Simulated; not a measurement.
# The series with 47 electrons, Ag to No⁵⁵⁺

The task here is to estimate one member of a computed series from the others.

Method: scalar-relativistic Kohn-Sham, PBE, spin-polarised, spherical densities, point nucleus; open shells are filled with parallel spins first. Code: a radial shooting solver on a logarithmic mesh, Libxc functionals.

### The atom as given

| Item | Value |
| --- | --- |
| electrons | 47 |
| ions | Ag, Te⁵⁺, La¹⁰⁺, Sm¹⁵⁺, Ho²⁰⁺, Hf²⁵⁺, Ir³⁰⁺, Pb³⁵⁺, Fr⁴⁰⁺, U⁴⁵⁺, Bk⁵⁰⁺, No⁵⁵⁺ |
| configuration | NIST ground configuration of each |

The first run:

Settings of this run:

```text
Z 47
configuration [Kr] 4d10 5s1
relativity scalar-relativistic
functional pbe,pbe
spin polarised
nucleus point
c 137.035999084
```

Steps of the session up to this table: Ag, [Kr] 4d10 5s1; Te⁵⁺, [Kr] 4d10 5s1; La¹⁰⁺, [Kr] 4d10 5s1; Sm¹⁵⁺, [Kr] 4d10 4f1; Ho²⁰⁺, [Kr] 4d10 4f1; Hf²⁵⁺, [Kr] 4d10 4f1; Ir³⁰⁺, [Kr] 4d10 4f1; Pb³⁵⁺, [Kr] 4d10 4f1; Fr⁴⁰⁺, [Kr] 4d10 4f1; U⁴⁵⁺, [Kr] 4d10 4f1; Bk⁵⁰⁺, [Kr] 4d10 4f1; No⁵⁵⁺, [Kr] 4d10 4f1.

One table of the session follows, with a row left open; its other results are not shown here.

| ion | E (hartree) | ε(4p down) (eV) | ε(4d up) (eV) | ε(4d down) (eV) | ε(5s up, empty in some) (eV) |
| --- | --- | --- | --- | --- | --- |
| Ag | -5316.04184 | -58.520 | -7.503 | -7.298 | -4.734 |
| Te⁵⁺ | ? | ? | ? | ? | ? |
| La¹⁰⁺ | -8467.8992 | -340.49 | -243.64 | -243.18 | -162.50 |
| Sm¹⁵⁺ | -10358.4813 | -547.40 | -426.21 | -424.99 | -287.08 |
| Ho²⁰⁺ | -12469.1428 | -809.03 | -660.16 | -658.73 | -446.82 |
| Hf²⁵⁺ | -14807.6943 | -1118.1 | -938.78 | -937.16 | -638.91 |
| Ir³⁰⁺ | -17384.6567 | -1474.9 | -1261.8 | -1260.0 | -864.18 |
| Pb³⁵⁺ | -20212.7409 | -1880.1 | -1629.2 | -1627.2 | -1123.8 |
| Fr⁴⁰⁺ | -23307.4283 | -2334.5 | -2041.0 | -2038.9 | -1419.5 |
| U⁴⁵⁺ | -26687.8380 | -2839.2 | -2497.6 | -2495.3 | -1753.3 |
| Bk⁵⁰⁺ | -30378.0452 | -3395.5 | -2999.2 | -2996.7 | -2127.8 |
| No⁵⁵⁺ | -34409.1611 | -4004.7 | -3546.1 | -3543.4 | -2546.6 |

**Question.** Estimate the row for Te⁵⁺.

**Answer.** E (hartree): -6788.97611; ε(4p down) (eV): -172.01; ε(4d up) (eV): -99.010; ε(4d down) (eV): -98.651; ε(5s up, empty in some) (eV): -65.677. In the column «E (hartree)» it lies between La¹⁰⁺ (-8467.8992) and Ag (-5316.04184).

Cost: 12 timed runs behind this needed 0.22 to 0.27 s of wall time each (median 0.25 s), on one thread (processor not recorded).
